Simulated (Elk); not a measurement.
## AgI under changes of volume

One of the cells (29.346 Å³/atom); the others are scaled copies at fixed shape and fractional positions:

```
I Ag
1.0
     0.00000    3.08450    3.08450
     3.08450    0.00000    3.08450
     3.08450    3.08450    0.00000
I Ag
1 1
Direct
  0.50000 0.50000 0.50000
  0.00000 0.00000 0.00000
```


| Quantity | Value |
| --- | --- |
| Program | Elk 11.2.3 (patched build) |
| Functional | PBEsol |
| Potentials or basis | APW+lo converged |
| rgkmax | 10 |
| k mesh | 8 × 8 × 8 |
| Occupations | fermi-dirac, width 0.05 eV |
| Spin | no spin polarisation |

```csv
volume (Å³/atom),energy over the lowest point (meV/atom),gap on the mesh (eV)
27.586,0.00,0.46
28.173,6.07,0.52
28.759,14.82,0.57
29.346,25.90,0.63
29.933,39.01,0.68
30.520,53.92,0.72
31.107,?,?
```

**Question.** What does the run at 31.107 Å³/atom give?

**Answer.** Energy over the lowest point 70.27 meV/atom; gap on the mesh 0.77 eV.

Worked out: A Birch-Murnaghan fit of order 3 (a polynomial in V^(-2/3)) to the other rows has its minimum at 26.78 Å³/atom, just outside them, with B0 = V·E''(V) = 46 GPa and B' = 5.1. It gives 70.36 meV/atom at 31.107 Å³/atom, against the run's 70.27. A straight line through the other rows of the gap, of slope 2.6 eV per unit of ln V, extrapolates to 0.78 eV, against the run's 0.77.

Energies are extrapolated to zero smearing.

Caveats: spin-orbit coupling is left out, which moves the levels of the heavy elements; some core charge leaks from the spheres.

A mesh can miss the band edges.

Timing: 7 timed runs behind this (PBEsol equation of state; inputs of 2 atoms) took 38 to 43 s of wall time each (median 42 s), on 2 threads of Arm Neoverse V2. Launch command: `OMP_NUM_THREADS=2 elk`. The hosts were shared, so the times are rough.
